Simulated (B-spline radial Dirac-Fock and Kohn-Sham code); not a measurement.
**Inner shells of Am⁶⁹⁺**

What does theory give for americium as Am⁶⁹⁺? The session works out its X-ray form factor and Compton profile, the binding energy of each subshell and how cheaper methods do for the levels.

The numbers are computed with B-spline radial Dirac-Fock and Kohn-Sham code (version 2): a free atom or ion on a radial basis; each step names its model.

### 1 The system

Americium as Am⁶⁹⁺ in the configuration [Ar] 3d8.

```
nuclear charge     : 95
electrons          : 26
mass number        : 243
nuclear rms radius : 5.9048 fm
```

Outer shells as boxes (Hund's rule, for the drawing alone; heavy ions are jj-coupled, and the calculation averages over the configuration):

```
[Ar] core
3d [↑↓][↑↓][↑↓][↑ ][↑ ]
```

### 2 X-ray scattering functions

Model: Dirac-Fock average of configuration, finite nucleus; form factor of the spherical density, Waller-Hartree incoherent function, impulse-approximation Compton profiles.

Recorded inputs:

```ini
task = scatter
Z = 95
charge = 69
configuration = 1s2 2s2 2p6 3s2 3p6 3d8
mass_number = 243
rms_radius = 5.9048  # fm
s = [0.0, 0.05, 0.1, 0.15, 0.2, 0.25, 0.3, 0.35, 0.4, 0.45, 0.5, 0.6, 0.7, 0.8, 0.9, 1.0, 1.1, 1.2, 1.4, 1.6, 1.8, 2.0, 2.5, 3.0, 3.5, 4.0, 5.0, 6.0]  # 1/A
pz = [0, 0.1, 0.14, 0.19, 0.27, 0.37, 0.52, 0.72, 1.0, 1.4, 1.9, 2.7, 3.7, 5.1, 7.1, 9.9, 14.0, 19.0, 27.0, 37.0, 51.0]  # a.u.
photon_energy = [1000, 2000, 17479.3, 20000, 30000, 50000, 100000, 500000]  # eV
```

The program writes no log. Results of the run, from its result record (rounded, main fields):

```text
{
  "status": "converged",
  "form_factor [e]": [26.0, 25.993, 25.974, 25.942, 25.896, 25.838, 25.767, 25.684, 25.588, 25.48, 25.36, 25.086, 24.766, 24.405, 24.004, 23.567, 23.097, 22.597, 21.522, 20.372, 19.175, 17.959, 14.991, 12.35, 10.192, 8.5431, 6.4905, 5.4288],
  "incoherent": [7.7222e-11, 0.0057011, 0.022789, 0.051216, 0.090906, 0.14175, 0.20361, 0.27632, 0.35969, 0.45349, 0.55747, 0.7949, 1.0695, 1.3786, 1.7192, 2.088, 2.4818, 2.8972, 3.7794, 4.7083, 5.66, 6.6139, 8.9069, 10.959, 12.729, 14.235, 16.626, 18.424],
  "compton_total [1/a.u.]": [0.63465, 0.63463, 0.63462, 0.63459, 0.63453, 0.63443, 0.63421, 0.63381, 0.63302, 0.63146, 0.62877, 0.62276, 0.61227, 0.59208, 0.5528, 0.48194, 0.367, 0.24851, 0.13473, 0.068582, 0.030822],
  "shells": ["1s1/2", "2s1/2", "2p1/2", "2p3/2", "3s1/2", "3p1/2", "3p3/2", "3d3/2", "3d5/2"],
  "occupation": [2.0, 2.0, 2.0, 4.0, 2.0, 2.0, 4.0, 3.2, 4.8],
  "mean_momentum [a.u.]": [118.61, 42.294, 54.639, 43.14, 21.628, 25.583, 22.291, 26.56, 25.569],
  "r2 [bohr^2]": 0.35323,
  "r_inverse [1/bohr]": 650.84,
  "r1 [bohr]": 2.5547,
  "coherent [b]": [449.41, 448.54, 373.2, 353.98, 276.5, 162.47, 63.53, 4.2055],
  "incoherent_cross_section [b]": [0.0049067, 0.019496, 1.2227, 1.5285, 2.7937, 4.9065, 7.3639, 6.862],
  "radial_jk": {
    "3d": {"j0": [1.0, 0.99966, 0.99863, 0.99691, 0.99452, 0.99145, 0.98771, 0.9833, 0.97825, 0.97255, 0.96622, 0.95173, 0.93488, 0.91581, 0.89467, 0.87163, 0.84684, 0.82051, 0.76393, 0.70343, 0.64055, 0.57675, 0.42161, 0.28475, 0.17465, 0.0931, 0.0023026, -0.026728], "j2": [0.0, 0.00013743, 0.00054931, 0.0012344, 0.0021907, 0.0034154, 0.0049047, 0.0066544, 0.0086593, 0.010913, 0.01341, 0.019102, 0.025669, 0.033037, 0.041121, 0.049833, 0.059078, 0.068756, 0.08901, 0.10979, 0.1303, 0.14985, 0.19074, 0.21583, 0.2237, 0.2166, 0.17455, 0.1221], "j4": [0.0, 7.5774e-09, 1.2115e-07, 6.126e-07, 1.9329e-06, 4.7088e-06, 9.7386e-06, 1.7986e-05, 3.0574e-05, 4.8776e-05, 7.4007e-05, 0.00015187, 0.00027791, 0.00046742, 0.00073681, 0.0011031, 0.0015837, 0.0021953, 0.0038759, 0.006258, 0.0094245, 0.013419, 0.026917, 0.044324, 0.063324, 0.081274, 0.10616, 0.11213], "r2": 0.018652, "r4": 0.00058604, "r6": 2.7851e-05}
  }
}
```

The scattering functions against s = sin θ / λ:

```csv
s (1/Å),f (e),f / N,S(s)
0,26.00,1.000,0
0.100,25.97,0.999,0.02279
0.200,25.90,0.996,0.09091
0.300,25.77,0.991,0.2036
0.400,25.59,0.984,0.3597
0.500,25.36,0.975,0.5575
0.700,24.77,0.953,1.070
0.900,24.00,0.923,1.719
1.10,23.10,0.888,2.482
1.40,21.52,0.828,3.779
1.80,19.17,0.737,5.660
2.50,14.99,0.577,8.907
3.50,10.19,0.392,12.73
5.00,6.490,0.250,16.63
```

### 3 Binding energies

Model: Dirac-Fock average of configuration, Delta-SCF, finite nucleus, first-order Breit with its frequency dependence, self-energy and vacuum polarisation.

Recorded inputs:

```ini
task = binding
```

The program writes no log. Results of the run, from its result record (rounded, main fields):

```text
{
  "status": "converged",
  "shells": ["K", "L1", "L2", "L3", "M1", "M2", "M3", "M4,5"],
  "total_energy_parts [Ha]": [-25753.8286, 42.4409507, -4.2081347, -1.12982539, 38.5035723, -9.55849007],
  "koopmans [eV]": [130848.0, 28802.6, 27979.1, 23443.3, 10643.3, 10286.2, 9151.8, 8507.85],
  "dirac_coulomb [eV]": [130792.0, 28784.1, 27955.8, 23425.3, 10640.5, 10282.6, 9149.29, 8504.35],
  "gaunt [eV]": [-590.773, -74.555, -123.737, -77.1476, -17.6532, -28.2804, -17.6899, -11.1944],
  "retardation [eV]": [42.4726, 6.91869, 11.6807, 11.9403, 1.90942, 2.90766, 2.92656, 1.64253],
  "breit_frequency [eV]": [14.0396, -1.10078, -0.609558, 6.53589, -0.295751, -0.549098, 1.55965, 0.0173999],
  "self_energy [eV]": [-390.055, -65.9454, -7.22647, -6.50433, -16.5815, -2.46533, -2.0937, 0.327896],
  "vacuum_polarisation [eV]": [102.038, 16.6914, 2.27011, -0.415248, 4.18471, 0.668583, -0.105515, -0.117686],
  "binding [eV]": [129969.0, 28666.2, 27838.2, 23359.7, 10612.0, 10254.9, 9133.89, 8495.03],
  "mean_radius [bohr]": [0.0130127, 0.053575, 0.0432156, 0.053701, 0.136368, 0.127572, 0.144479, 0.128816]
}
```

total_energy_parts: Dirac-Coulomb, Gaunt, retardation, frequency dependence, self-energy, vacuum polarisation. 

The binding energies by parts, in eV; the parts add up.

```csv
level,-ε,relaxation,Breit,QED,binding
1s,130847.6,-55.98,-534.26,-288.02,129969.4
2s,28802.6,-18.49,-68.74,-49.25,28666.2
2p1/2,27979.1,-23.29,-112.67,-4.96,27838.2
2p3/2,23443.3,-18.01,-58.67,-6.92,23359.7
3s,10643.3,-2.79,-16.04,-12.40,10612.0
3p1/2,10286.2,-3.54,-25.92,-1.80,10254.9
3p3/2,9151.8,-2.51,-13.20,-2.20,9133.9
3d,8507.8,-3.50,-9.53,0.21,8495.0
```

### 4 Dirac LDA, for comparison

Model: Dirac-Kohn-Sham LDA (Slater exchange, VWN correlation), finite nucleus, spherical and without spin polarisation.

The run's settings:

```ini
task = binding-ladder
method = lda,vwn
relativity = dirac
```

The program writes no log. Results of the run, from its result record (rounded, main fields):

```text
{
  "status": "converged",
  "shells": ["K", "L1", "L2", "L3", "M1", "M2", "M3", "M4,5"],
  "minus_eigenvalue [eV]": [129931.0, 28450.7, 27702.4, 23177.0, 10487.1, 10161.9, 9036.67, 8411.32],
  "delta_scf [eV]": [130796.0, 28655.2, 27958.8, 23381.9, 10571.7, 10252.5, 9116.88, 8502.69],
  "total_energy [Ha]": -25746.5326,
  "dirac_fock_binding [eV]": [129969.0, 28666.2, 27838.2, 23359.7, 10612.0, 10254.9, 9133.89, 8495.03]
}
```

Against the Dirac-Fock value with Breit and QED (eV):

```csv
level,-ε,miss,ΔSCF,miss,Dirac-Fock
K,129931.5,-37.9,130795.8,+826.4,129969.4
L1,28450.7,-215.5,28655.2,-10.9,28666.2
L2,27702.4,-135.8,27958.8,+120.6,27838.2
L3,23177.0,-182.7,23381.9,+22.2,23359.7
M1,10487.1,-124.9,10571.7,-40.3,10612.0
M2,10161.9,-93.0,10252.5,-2.4,10254.9
M3,9036.7,-97.2,9116.9,-17.0,9133.9
"M4,5",8411.3,-83.7,8502.7,+7.7,8495.0
```

### 5 non-relativistic HF, for comparison

Model: non-relativistic Hartree-Fock, average of configuration, point nucleus.

The run's settings:

```ini
task = binding-ladder
method = hf
relativity = nr
```

The program writes no log. Results of the run, from its result record (rounded, main fields):

```text
{
  "status": "converged",
  "shells": ["1s", "2s", "2p", "3s", "3p", "3d"],
  "minus_eigenvalue [eV]": [112863.0, 23687.4, 23098.0, 9170.95, 8897.4, 8434.94],
  "delta_scf [eV]": [112823.0, 23674.1, 23081.8, 9169.08, 8895.14, 8431.52],
  "total_energy [Ha]": -23074.5158
}
```

Beside the Dirac-Fock ΔSCF result with Breit and QED, in eV:

```csv
level,-ε,miss,ΔSCF,miss,Dirac-Fock
1s,112862.7,-17106.7,112822.8,-17146.6,129969.4
2s,23687.4,-4978.8,23674.1,-4992.1,28666.2
2p,23098.0,-1754.5,23081.8,-1770.8,24852.5
3s,9171.0,-1441.1,9169.1,-1442.9,10612.0
3p,8897.4,-610.2,8895.1,-612.4,9507.6
3d,8434.9,-60.1,8431.5,-63.5,8495.0
```

Spin-orbit partners are averaged with weights 2j + 1.

### 6 Cost and miss by method

| method | level | eigenvalue miss (%) | ΔSCF miss (%) | time |
| --- | --- | --- | --- | --- |
| Dirac LDA | K | -0.03 | +0.64 | 1.2 s |
| non-relativistic HF | 1s | -13.16 | -13.19 | 0.17 s |
| Dirac-Fock + Breit + QED | all | - | reference | 2 s |

Times cover the ground state and all hole states of a step, on one thread of a shared host; states solved in an earlier step are reused, and a first call can include compiling.

### 7 Results

```
                                  quantity                   value
          rms radius of the electron cloud              0.117 bohr
                     form factor halves at                 2.9 1/Å
                   Compton profile at zero           0.6346 1/a.u.
              deepest level listed, K (1s)             129969.4 eV
                    least bound, M4,5 (3d)               8495.0 eV
     ionisation energy, NIST (theoretical)              8390.00 eV
           Dirac LDA, K: eigenvalue / ΔSCF  129931.5 / 130795.8 eV
non-relativistic HF, 1s: eigenvalue / ΔSCF  112862.7 / 112822.8 eV
```

What this shows: The form factor starts at the 26 electrons and halves by s = 2.9 1/Å. Incoherent scattering outweighs coherent from 500 keV on, among the energies asked. The K (1s) level lies 56.0 eV under Koopmans' value by relaxation alone; Breit gives -534.26 and QED -288.02 eV. NIST's ionisation energy differs by -105.03 eV from the least binding energy; the calculation averages open shells over their j components and terms. Dirac LDA misses the K level by 0.0 % with its eigenvalue and by +0.6 % with ΔSCF. Breit and QED terms, which only the reference holds, shift this level by tenths of a per cent, so the eigenvalue's nearness can be cancellation. Non-relativistic HF misses the 1s level by -13.2 % with its eigenvalue and by -13.2 % with ΔSCF, as relativity is missing. The Hartree-Fock and Dirac-Fock values hold no electron correlation.
